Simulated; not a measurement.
# The series with 17 electrons, Cl to Ts¹⁰⁰⁺, part 2 of 2

What does a rising nuclear charge do to the levels of a fixed set of electrons? The series is run ion by ion, all in [Ne] 3s2 3p5.

The radial solver; scalar-relativistic Kohn-Sham, r2SCAN, spin-polarised, spherical densities, finite nucleus; open shells are filled with parallel spins first. In the logs a row gives level, spin channel, occupation and eigenvalue; Etot, Ekin, Encl (electron-nucleus), Eh (Hartree) and Exc are energies, all in hartree; err is the last residual, it the number of iterations. The steps go on from the part before.

**13. Hf⁵⁵⁺**

Input:

```text
Z 72
configuration [Ne] 3s2 3p5 4s0 3d0 4p0
relativity scalar-relativistic
functional r2scan,r2scan
spin polarised
nucleus finite rms 5.347 fm
c 137.035999084
```

The log of the run:

```text
1s      1   1.0000       -2550.22543249
2s      1   1.0000        -555.22756203
2p      1   3.0000        -505.99725637
3s      1   1.0000        -217.82778234
3p      1   3.0000        -202.97534843
4s      1   0.0000        -113.17849516
3d      1   0.0000        -188.84622503
4p      1   0.0000        -107.18275031
1s      2   1.0000       -2550.02716874
2s      2   1.0000        -555.16903451
2p      2   3.0000        -505.84967402
3s      2   1.0000        -217.37382571
3p      2   2.0000        -202.51326713
4s      2   0.0000        -112.96157964
3d      2   0.0000        -188.47879723
4p      2   0.0000        -106.97806721
Etot -11964.202095819897
Ekin 13363.67855236886
Encl -26494.637952929494
Eh 1332.195079267934
Exc -165.43777452719746
err 1.98615462441735e-07
it 11
```

Highest occupied level: 3p down at -5510.7 eV.

**14. Ir⁶⁰⁺**

Input:

```text
Z 77
configuration [Ne] 3s2 3p5 4s0 3d0 4p0
relativity scalar-relativistic
functional r2scan,r2scan
spin polarised
nucleus finite rms 5.4032 fm
c 137.035999084
```

The log of the run:

```text
1s      1   1.0000       -2971.66132367
2s      1   1.0000        -656.64685825
2p      1   3.0000        -593.26455377
3s      1   1.0000        -258.72610779
3p      1   3.0000        -239.86390195
4s      1   0.0000        -134.76704922
3d      1   0.0000        -223.17407590
4p      1   0.0000        -127.16722910
1s      2   1.0000       -2971.44306004
2s      2   1.0000        -656.58131290
2p      2   3.0000        -593.10392608
3s      2   1.0000        -258.23131038
3p      2   2.0000        -239.36228268
4s      2   0.0000        -134.53046227
3d      2   0.0000        -222.77497300
4p      2   0.0000        -126.94572536
Etot -13909.997161882784
Ekin 15835.266443695044
Encl -31013.39667261421
Eh 1448.2655979368105
Exc -180.13253090042798
err 6.915522628822095e-06
it 10
```

3p down is the highest filled level (-6513.4 eV).

**15. Pb⁶⁵⁺**

Input:

```text
Z 82
configuration [Ne] 3s2 3p5 4s0 3d0 4p0
relativity scalar-relativistic
functional r2scan,r2scan
spin polarised
nucleus finite rms 5.5012 fm
c 137.035999084
```

The log of the run:

```text
1s      1   1.0000       -3435.97189564
2s      1   1.0000        -769.70236732
2p      1   3.0000        -688.23289059
3s      1   1.0000        -304.09414150
3p      1   3.0000        -280.13368198
4s      1   0.0000        -158.63270225
3d      1   0.0000        -260.43287946
4p      1   0.0000        -148.99983883
1s      2   1.0000       -3435.73324642
2s      2   1.0000        -769.62905908
2p      2   3.0000        -688.05909137
3s      2   1.0000        -303.55747093
3p      2   2.0000        -279.59201261
4s      2   0.0000        -158.37625874
3d      2   0.0000        -260.00124622
4p      2   0.0000        -148.76218758
Etot -16040.598876496597
Ekin 18656.305984254584
Encl -36069.72095896711
Eh 1568.320467420928
Exc -195.50436920499772
err 6.145883141340181e-06
it 10
```

3p down is the highest filled level (-7608.1 eV).

**16. Fr⁷⁰⁺**

Input:

```text
Z 87
configuration [Ne] 3s2 3p5 4s0 3d0 4p0
relativity scalar-relativistic
functional r2scan,r2scan
spin polarised
nucleus finite rms 5.6951 fm
c 137.035999084
```

The log of the run:

```text
1s      1   1.0000       -3947.08885450
2s      1   1.0000        -895.65759608
2p      1   3.0000        -791.13338438
3s      1   1.0000        -354.32054798
3p      1   3.0000        -323.88610374
4s      1   0.0000        -184.93604799
3d      1   0.0000        -300.64956031
4p      1   0.0000        -172.72925799
1s      2   1.0000       -3946.82950183
2s      2   1.0000        -895.57559439
2p      2   3.0000        -790.94627741
3s      2   1.0000        -353.74098933
3p      2   2.0000        -323.30380483
4s      2   0.0000        -184.65948357
3d      2   0.0000        -300.18443571
4p      2   0.0000        -172.47629084
Etot -18369.605376020078
Ekin 21887.923715664572
Encl -41738.79674850083
Eh 1692.9392035555666
Exc -211.67154673939257
err 5.502304556213643e-06
it 10
```

Highest occupied level: 3p down at -8797.5 eV.

**17. U⁷⁵⁺**

Input:

```text
Z 92
configuration [Ne] 3s2 3p5 4s0 3d0 4p0
relativity scalar-relativistic
functional r2scan,r2scan
spin polarised
nucleus finite rms 5.8571 fm
c 137.035999084
```

The log of the run:

```text
1s      1   1.0000       -4509.99875577
2s      1   1.0000       -1036.10998230
2p      1   3.0000        -902.21754686
3s      1   1.0000        -409.88991130
3p      1   3.0000        -371.23276559
4s      1   0.0000        -213.87521180
3d      1   0.0000        -343.85301611
4p      1   0.0000        -198.40919369
1s      2   1.0000       -4509.71850732
2s      2   1.0000       -1036.01810977
2p      2   3.0000        -902.01698680
3s      2   1.0000        -409.26652667
3p      2   2.0000        -370.60918343
4s      2   0.0000        -213.57814881
3d      2   0.0000        -343.35332086
4p      2   0.0000        -198.14195213
Etot -20913.873485775537
Ekin 25612.12998402737
Encl -48120.04656021073
Eh 1822.8294260316443
Exc -228.78633562382427
err 4.954252349667513e-06
it 10
```

The top filled level is 3p down, -10084.8 eV.

**18. Bk⁸⁰⁺**

Input:

```text
Z 97
configuration [Ne] 3s2 3p5 4s0 3d0 4p0
relativity scalar-relativistic
functional r2scan,r2scan
spin polarised
nucleus finite rms 5.8153 fm
c 137.035999084
```

The log of the run:

```text
1s      1   1.0000       -5131.31564078
2s      1   1.0000       -1193.15109404
2p      1   3.0000       -1021.75701697
3s      1   1.0000        -471.42621669
3p      1   3.0000        -422.29583339
4s      1   0.0000        -245.70224900
3d      1   0.0000        -390.07373141
4p      1   0.0000        -226.09864651
1s      2   1.0000       -5131.01452580
2s      2   1.0000       -1193.04783481
2p      2   3.0000       -1021.54285229
3s      2   1.0000        -470.75823707
3p      2   2.0000        -421.63023165
4s      2   0.0000        -245.38414091
3d      2   0.0000        -389.53825288
4p      2   0.0000        -225.81845696
Etot -23695.13190639469
Ekin 29945.019811300368
Encl -55351.99078351604
Eh 1958.8940592544748
Exc -247.05499343349393
err 9.323637931706141e-06
it 9
```

3p down is the highest filled level (-11473.1 eV).

**19. No⁸⁵⁺**

Input:

```text
Z 102
configuration [Ne] 3s2 3p5 4s0 3d0 4p0
relativity scalar-relativistic
functional r2scan,r2scan
spin polarised
nucleus finite rms 5.8989 fm
c 137.035999084
```

The log of the run:

```text
1s      1   1.0000       -5818.16684770
2s      1   1.0000       -1369.24260016
2p      1   3.0000       -1150.05245159
3s      1   1.0000        -539.65887988
3p      1   3.0000        -477.21103681
4s      1   0.0000        -280.70875499
3d      1   0.0000        -439.34544076
4p      1   0.0000        -255.86294134
1s      2   1.0000       -5817.84511835
2s      2   1.0000       -1369.12603850
2p      2   3.0000       -1149.82449640
3s      2   1.0000        -538.94590052
3p      2   2.0000        -476.50259605
4s      2   0.0000        -280.36880102
3d      2   0.0000        -438.77282065
4p      2   0.0000        -255.57140152
Etot -26737.401869559355
Ekin 35025.05508158729
Encl -63597.86435625958
Eh 2102.1205196455267
Exc -266.71311453259125
err 8.463509234848302e-06
it 9
```

3p down is the highest filled level (-12966.3 eV).

**20. Bh⁹⁰⁺**

Input:

```text
Z 107
configuration [Ne] 3s2 3p5 4s0 3d0 4p0
relativity scalar-relativistic
functional r2scan,r2scan
spin polarised
nucleus finite rms 5.9733 fm
c 137.035999084
```

The log of the run:

```text
1s      1   1.0000       -6580.66227690
2s      1   1.0000       -1567.75353385
2p      1   3.0000       -1287.42487798
3s      1   1.0000        -615.56551978
3p      1   3.0000        -536.12591808
4s      1   0.0000        -319.27994965
3d      1   0.0000        -491.70277414
4p      1   0.0000        -287.77342484
1s      2   1.0000       -6580.32059762
2s      2   1.0000       -1567.62120666
2p      2   3.0000       -1287.18291847
3s      2   1.0000        -614.80770953
3p      2   2.0000        -535.37373402
4s      2   0.0000        -318.91697538
3d      2   0.0000        -491.09150571
4p      2   0.0000        -287.47251950
Etot -30073.489908393738
Ekin 41060.12979749121
Encl -73099.37640853756
Eh 2253.862547281886
Exc -288.1058446292751
err 7.709150193840197e-06
it 9
```

The top filled level is 3p down, -14568.3 eV.

**21. Cn⁹⁵⁺**

Input:

```text
Z 112
configuration [Ne] 3s2 3p5 4s0 3d0 4p0
relativity scalar-relativistic
functional r2scan,r2scan
spin polarised
nucleus finite rms 6.0716 fm
c 137.035999084
```

The log of the run:

```text
1s      1   1.0000       -7431.17949087
2s      1   1.0000       -1792.97218111
2p      1   3.0000       -1434.22465417
3s      1   1.0000        -700.37046811
3p      1   3.0000        -599.20303419
4s      1   0.0000        -361.89103547
3d      1   0.0000        -547.18288756
4p      1   0.0000        -321.90857939
1s      2   1.0000       -7430.81905385
2s      2   1.0000       -1792.82096424
2p      2   3.0000       -1433.96843157
3s      2   1.0000        -699.56894408
3p      2   2.0000        -598.40612818
4s      2   0.0000        -361.50332376
3d      2   0.0000        -546.53133589
4p      2   0.0000        -321.60070672
Etot -33743.59159328117
Ekin 48330.12625502017
Encl -84177.81583741242
Eh 2415.783576485418
Exc -311.6855873743422
err 7.031256086602561e-06
it 9
```

Highest occupied level: 3p down at -16283.5 eV.

**22. Ts¹⁰⁰⁺**

Input:

```text
Z 117
configuration [Ne] 3s2 3p5 4s0 3d0 4p0
relativity scalar-relativistic
functional r2scan,r2scan
spin polarised
nucleus finite rms 6.1289 fm
c 137.035999084
```

The log of the run:

```text
1s      1   1.0000       -8386.88413253
2s      1   1.0000       -2050.79792770
2p      1   3.0000       -1590.82615317
3s      1   1.0000        -795.72165953
3p      1   3.0000        -666.61929872
4s      1   0.0000        -409.17098621
3d      1   0.0000        -605.82393516
4p      1   0.0000        -358.35403342
1s      2   1.0000       -8386.50693793
2s      2   1.0000       -2050.62384816
2p      2   3.0000       -1590.55538598
3s      2   1.0000        -794.87904352
3p      2   2.0000        -665.77662413
4s      2   0.0000        -408.75603177
3d      2   0.0000        -605.13039177
4p      2   0.0000        -358.04211015
Etot -37802.30556444329
Ekin 57255.74514549758
Encl -97310.09764751096
Eh 2590.164646943096
Exc -338.117709373008
err 6.417668430237897e-06
it 9
```

Highest occupied level: 3p down at -18116.7 eV.

**23. Summary of results**

This closing draws on all 2 parts.

```csv
ion,E (hartree),ε(2p down) (eV),ε(3s up) (eV),ε(3s down) (eV),ε(3p up) (eV),ε(3p down) (eV),<r>(3p down) (bohr)
Cl,-461.59562,-194.54,-22.195,-20.902,-9.451,-8.288,1.857
Ti⁵⁺,-846.76958,-530.47,-138.22,-135.91,-112.12,-109.87,0.9984
Co¹⁰⁺,-1355.14605,-1043.3,-335.13,-331.84,-294.68,-291.40,0.7018
Ge¹⁵⁺,-1988.36321,-1730.7,-611.35,-607.09,-554.98,-550.69,0.5432
Rb²⁰⁺,-2748.74853,-2593.6,-967.78,-962.56,-893.09,-887.78,0.4434
Mo²⁵⁺,-3639.21097,-3633.8,-1406.1,-1399.9,-1309.6,-1303.3,0.3744
Ag³⁰⁺,-4663.27610,-4853.7,-1928.7,-1921.5,-1805.5,-1798.2,0.3237
Te³⁵⁺,-5825.13837,-6256.2,-2538.3,-2530.1,-2381.9,-2373.5,0.2848
La⁴⁰⁺,-7129.7754,-7844.5,-3238.3,-3229.2,-3040.2,-3030.8,0.2540
Sm⁴⁵⁺,-8583.0132,-9622.5,-4033.0,-4022.8,-3782.0,-3771.5,0.2289
Ho⁵⁰⁺,-10191.7857,-11594.4,-4927.4,-4916.1,-4609.0,-4597.5,0.2081
Hf⁵⁵⁺,-11964.2021,-13764.9,-5927.4,-5915.0,-5523.2,-5510.7,0.1906
Ir⁶⁰⁺,-13909.9972,-16139.2,-7040.3,-7026.8,-6527.0,-6513.4,0.1755
Pb⁶⁵⁺,-16040.5989,-18723.0,-8274.8,-8260.2,-7622.8,-7608.1,0.1624
Fr⁷⁰⁺,-18369.6054,-21523,-9641.6,-9625.8,-8813.4,-8797.5,0.1510
U⁷⁵⁺,-20913.8735,-24545,-11153.7,-11136.7,-10101.8,-10084.8,0.1408
Bk⁸⁰⁺,-23695.1319,-27798,-12828.2,-12810.0,-11491.3,-11473.1,0.1318
No⁸⁵⁺,-26737.4019,-31288,-14684.9,-14665.5,-12985.6,-12966.3,0.1237
Bh⁹⁰⁺,-30073.4899,-35026,-16750.4,-16729.8,-14588.7,-14568.3,0.1163
Cn⁹⁵⁺,-33743.5916,-39020,-19058.1,-19036.2,-16305.1,-16283.5,0.1096
Ts¹⁰⁰⁺,-37802.3056,-43281,-21653,-21630,-18139.6,-18116.7,0.1035
```

In words: From Cl to Ts¹⁰⁰⁺ the 3p down level deepens by a factor 2186 and shrinks by a factor 17.9. The order of these tabulated levels, which need not hold every outer shell, does not change along the series. The configuration is held, so it need not be the ground state of every ion.

Timing: 21 timed runs behind this needed 0.12 to 0.18 s of wall time each (median 0.14 s), on one thread (processor not recorded).
